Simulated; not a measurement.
**TaH+ (quartet): wave-function methods side by side at distance Ta1–H2 = 1.409 Å, def2-TZVP**

Aim: climb from Hartree-Fock through coupled cluster and multireference methods for TaH+ (quartet) at one geometry and basis, and see what each rung misses.

Computed with an electronic-structure code, Gaussian basis. Level: def2-TZVP, core rule «outside noble gas», up to 4 orbitals frozen.

To be run: UHF; CCSD(T) on ROHF; CCSD(T) on UHF; CISD; CCSDT(Q) on ROHF; CCSDT(Q) on UHF; CASSCF and MRCISD+Q, 5 electrons in 5 orbitals; CASSCF and NEVPT2, 5 electrons in 5 orbitals; Full CI.

34 further runs of the same task are left out: 25 for a known fault of the program, 8 that didn't finish, 1 set aside as unsound or not needed.

## Step 1: What is computed

The geometry derives from a PBE0/def2-TZVP stationary point (not a proven minimum). One bond is set to the value named and the two fragments are kept rigid. No spin-orbit coupling is included. Elements past krypton take def2 core potentials.

2 atoms, charge 1, spin multiplicity 4.

Atoms are counted from 1 here; the program's logs count them from 0.

Bond lengths: Ta1–H2 1.409 Å.

In the tables R marks a restricted open-shell determinant and U an unrestricted one; 'pair' is the active space of 5 electrons in 5 orbitals; energies count from the table's Hartree-Fock row.

## Step 2: UHF

in.yaml reads:

```yaml
crystal:
  periodic: [false, false, false]
  atoms:
    - {symbol: Ta, position_ang: [0.000000, 0.000000, 0.000000]}
    - {symbol: H, position_ang: [0.000000, 0.000000, 1.409000]}
basis:
  gaussian: {orbitals: def2-TZVP}
total_charge: 1
magnetization: {spin_polarized: true, initial_magnetization: 3}
hamiltonian: {xc: hf}
output: {orbitals: {seedname: orbitals}}
```

Started as:

```bash
$ dft run in.yaml --threads 1 --pin off --events-out ev --progress --plain --max-ram 2393MiB
```

The log of the run:

```text
Functional definition: HF
  name "HF"
  cite "Fock, Z. Phys. 61, 126 (1930) doi:10.1007/BF01340294"
  parent pbe
  exchange = exact_x
  correlation = 0
425 factors; integrals over basis functions are off by at most 6.4e-4 eV
mean field evaluation 1: about -1537.6941 eV, gradient 1.6e1 eV
mean field evaluation 2: about -1537.7039 eV, gradient 1.6e1 eV
mean field evaluation 4: about -1538.9811 eV, gradient 1.5e0 eV
mean field evaluation 8: about -1539.0395 eV, gradient 5.0e-3 eV
mean field evaluation 16: about -1539.0382 eV, gradient 5.3e-1 eV
mean field evaluation 32: about -1539.6227 eV, gradient 1.6e0 eV
mean field evaluation 64: about -1539.7664 eV, gradient 2.2e-1 eV
mean field evaluation 96: about -1539.5705 eV, gradient 3.4e-1 eV
mean field evaluation 128: about -1539.1900 eV, gradient 3.7e0 eV
mean field evaluation 160: about -1538.8406 eV, gradient 9.2e-1 eV
mean field evaluation 192: about -1539.7630 eV, gradient 1.2e0 eV
mean field evaluation 224: about -1538.3337 eV, gradient 5.0e0 eV
mean field evaluation 256: about -1539.0395 eV, gradient 1.1e-3 eV
mean field -1539.85671089 eV, -56.5886903727 hartree, gradient 1.2e-5 eV, S^2 3.761818; 8 other end points of the search recorded, 0 dependent functions left out
reference -1539.85671089 eV, -56.5886903727 hartree; 8, 5 occupied and 38, 41 virtual orbitals, 425 factors
Total energy: -1539.85671089 eV, -56.5886903727 hartree
```

Run time: 0.9 s. Hardware: 1 thread of Arm Neoverse V2, shared host.

From the report: ⟨S²⟩ of the determinant 3.762 (pure quartet: 3.75).

## Step 3: CCSD(T) on ROHF

in.yaml, as its differences from that of step 2:

```diff
@@ -8,4 +8,3 @@
 total_charge: 1
-magnetization: {spin_polarized: true, initial_magnetization: 3}
-hamiltonian: {xc: hf}
-output: {orbitals: {seedname: orbitals}}
+magnetization: {spin_polarized: false, initial_magnetization: 3}
+correlation: {method: ccsd_t, electrons: outside_noble_gas}
```

Launched as before.

The log of the run, shortened:

```text
Functional definition: HF
  name "HF"
  cite "Fock, Z. Phys. 61, 126 (1930) doi:10.1007/BF01340294"
  parent pbe
[...]
425 factors; integrals over basis functions are off by at most 6.4e-4 eV
[...]
mean field -1539.71356291 eV, -56.5834297815 hartree, gradient 3.7e-6 eV, S^2 3.750000; 30 other end points of the search recorded, 0 dependent functions left out
[...]
determinant -1539.71356291 eV, -56.5834297815 hartree, with singles and doubles -1541.50201512 eV, -56.6491541880 hartree
determinant -1539.55550321 eV, -56.5776211948 hartree, with singles and doubles -1541.40201997 eV, -56.6454794341 hartree
determinant -1539.52337941 eV, -56.5764406669 hartree, with singles and doubles -1541.39016952 eV, -56.6450439382 hartree
determinant -1539.40658837 eV, -56.5721486754 hartree, with singles and doubles -1541.29216423 eV, -56.6414423099 hartree
[...]
determinant -1538.91787488 eV, -56.5541887860 hartree, with singles and doubles -1541.07594977 eV, -56.6334965754 hartree
determinant -1538.85850433 eV, -56.5520069584 hartree, with singles and doubles -1540.74340818 eV, -56.6212758971 hartree
determinant -1538.44505287 eV, -56.5368128974 hartree, with singles and doubles -1540.32809448 eV, -56.6060134003 hartree
determinant -1536.61372107 eV, -56.4695126953 hartree, with singles and doubles -1538.18801238 eV, -56.5273668338 hartree
[...]
4 core orbitals not correlated: weight in the atoms' cores, before any rotation towards them, 0.996 or more for the frozen orbitals, at most 0.003 for the correlated occupied ones
reference -1539.71356291 eV, -56.5834297815 hartree; 4, 1 occupied and 38, 41 virtual orbitals, 425 factors
second order -1.44972630 eV of doubles, -0.01102816 eV of singles
cycle   1  -1.78544796 eV  change   -3.3e-7 eV  update   3.9e-6
perturbative correction -0.03113731 eV, -0.0011442749 hartree
Total energy: -1541.53014817 eV, -56.6501880588 hartree
```

Wall time 9.5 s (1 thread of Arm Neoverse V2, shared host).

From the report: correlation -1.8166 eV; T1 0.026; largest double amplitude 0.04.

## Step 4: CCSD(T) on UHF

in.yaml, as its differences from that of step 3:

```diff
@@ -8,3 +8,3 @@
 total_charge: 1
-magnetization: {spin_polarized: false, initial_magnetization: 3}
+magnetization: {spin_polarized: true, initial_magnetization: 3}
 correlation: {method: ccsd_t, electrons: outside_noble_gas}
```

The command is unchanged.

The log of the run, shortened:

```text
Functional definition: HF
  name "HF"
  cite "Fock, Z. Phys. 61, 126 (1930) doi:10.1007/BF01340294"
  parent pbe
[...]
425 factors; integrals over basis functions are off by at most 6.4e-4 eV
[...]
mean field -1539.85671089 eV, -56.5886903727 hartree, gradient 3.6e-6 eV, S^2 3.761818; 32 other end points of the search recorded, 0 dependent functions left out
determinant -1539.85671089 eV, -56.5886903727 hartree, with singles and doubles -1541.60305069 eV, -56.6528671769 hartree
determinant -1539.70570548 eV, -56.5831410265 hartree, with singles and doubles -1541.49938343 eV, -56.6490574754 hartree
determinant -1539.65894432 eV, -56.5814225853 hartree, with singles and doubles -1541.48265847 eV, -56.6484428445 hartree
determinant -1539.53780878 eV, -56.5769709365 hartree, with singles and doubles -1541.38737254 eV, -56.6449411508 hartree
[...]
determinant -1539.03945786 eV, -56.5586568780 hartree, with singles and doubles -1541.15512500 eV, -56.6364062114 hartree
determinant -1539.00768432 eV, -56.5574892219 hartree, with singles and doubles -1540.84567547 eV, -56.6250341507 hartree
determinant -1538.55214697 eV, -56.5407485329 hartree, with singles and doubles -1540.40679649 eV, -56.6089056460 hartree
determinant -1536.72665096 eV, -56.4736627919 hartree, with singles and doubles -1538.26613573 eV, -56.5302378138 hartree
4 core orbitals not correlated: weight in the atoms' cores, before any rotation towards them, 0.996 or more for the frozen orbitals, at most 0.003 for the correlated occupied ones
reference -1539.85671089 eV, -56.5886903727 hartree; 4, 1 occupied and 38, 41 virtual orbitals, 425 factors
second order -1.42392047 eV of doubles, -0.00000000 eV of singles
cycle   1  -1.74534013 eV  change    8.4e-8 eV  update   4.6e-6
perturbative correction -0.03055217 eV, -0.0011227716 hartree
Total energy: -1541.63260319 eV, -56.6539532112 hartree
```

It took 8.5 s on 1 thread of Arm Neoverse V2, shared host.

From the report: ⟨S²⟩ of the determinant 3.762 (pure quartet: 3.75); correlation -1.7759 eV; T1 0.022; largest double amplitude 0.04.

## Step 5: CISD

in.yaml reads:

```yaml
crystal:
  periodic: [false, false, false]
  atoms:
    - {symbol: Ta, position_ang: [0.000000, 0.000000, 0.000000]}
    - {symbol: H, position_ang: [0.000000, 0.000000, 1.409000]}
basis:
  gaussian: {orbitals: def2-TZVP}
total_charge: 1
magnetization: {spin_polarized: false, initial_magnetization: 3}
correlation: {active_space: {ras: {orbitals: [1, 3, 38], electrons: 5, max_holes: 2, max_particles: 2}, fixed_orbitals: true}}
```

Launched as before.

The log of the run, shortened:

```text
Functional definition: HF
  name "HF"
  cite "Fock, Z. Phys. 61, 126 (1930) doi:10.1007/BF01340294"
  parent pbe
[...]
425 factors; integrals over basis functions are off by at most 6.4e-4 eV
[...]
mean field -1539.71356291 eV, -56.5834297815 hartree, gradient 3.7e-6 eV, S^2 3.750000; 27 other end points of the search recorded, 0 dependent functions left out
reference -1539.71356291 eV, -56.5834297815 hartree; 8, 5 occupied and 38, 41 virtual orbitals, 425 factors
state -1541.47692712 eV, -56.6482322212 hartree
Total energy: -1541.47692712 eV, -56.6482322212 hartree
```

Wall time 2.2 s (1 thread of Arm Neoverse V2, shared host).

From the report: 11,881 determinants.

## Step 6: CCSDT(Q) on ROHF

in.yaml, as its differences from that of step 5:

```diff
@@ -9,2 +9,2 @@
 magnetization: {spin_polarized: false, initial_magnetization: 3}
-correlation: {active_space: {ras: {orbitals: [1, 3, 38], electrons: 5, max_holes: 2, max_particles: 2}, fixed_orbitals: true}}
+correlation: {method: ccsdt_q, electrons: outside_noble_gas}
```

The command is unchanged.

The log of the run, shortened:

```text
Functional definition: HF
  name "HF"
  cite "Fock, Z. Phys. 61, 126 (1930) doi:10.1007/BF01340294"
  parent pbe
[...]
719 factors; integrals over basis functions are off by at most 9.4e-7 eV
[...]
mean field -1539.71357183 eV, -56.5834301093 hartree, gradient 2.1e-6 eV, S^2 3.750000; 29 other end points of the search recorded, 0 dependent functions left out
[...]
determinant -1539.71357183 eV, -56.5834301093 hartree, with singles and doubles -1541.50203442 eV, -56.6491548973 hartree
determinant -1539.55551255 eV, -56.5776215381 hartree, with singles and doubles -1541.40203955 eV, -56.6454801535 hartree
determinant -1539.52338880 eV, -56.5764410119 hartree, with singles and doubles -1541.39019120 eV, -56.6450447349 hartree
determinant -1539.40659620 eV, -56.5721489630 hartree, with singles and doubles -1541.29218018 eV, -56.6414428962 hartree
[...]
determinant -1538.91788507 eV, -56.5541891604 hartree, with singles and doubles -1541.07590602 eV, -56.6334949673 hartree
determinant -1538.85851485 eV, -56.5520073449 hartree, with singles and doubles -1540.74342262 eV, -56.6212764278 hartree
determinant -1538.44506249 eV, -56.5368132509 hartree, with singles and doubles -1540.32811427 eV, -56.6060141275 hartree
determinant -1536.61373229 eV, -56.4695131075 hartree, with singles and doubles -1538.18806750 eV, -56.5273688593 hartree
[...]
4 core orbitals not correlated: weight in the atoms' cores, before any rotation towards them, 0.996 or more for the frozen orbitals, at most 0.003 for the correlated occupied ones
reference -1539.71357183 eV, -56.5834301093 hartree; 4, 1 occupied and 38, 41 virtual orbitals, 719 factors
second order -1.44973823 eV of doubles, -0.01102798 eV of singles
cycle   1  -1.69181664 eV  change   -2.3e-1 eV  update   4.2e-2
[...]
cycle  39  -1.83150930 eV  change   -1.3e-7 eV  update   2.9e-7
perturbative correction -0.00153677 eV, -0.0000564754 hartree
Total energy: -1541.54661790 eV, -56.6507933099 hartree
```

Run time: 19 s. Hardware: 1 thread of Arm Neoverse V2, shared host.

From the report: correlation -1.8330 eV; T1 0.042; largest double amplitude 0.25.

(Part 1 of 2 ends here.)
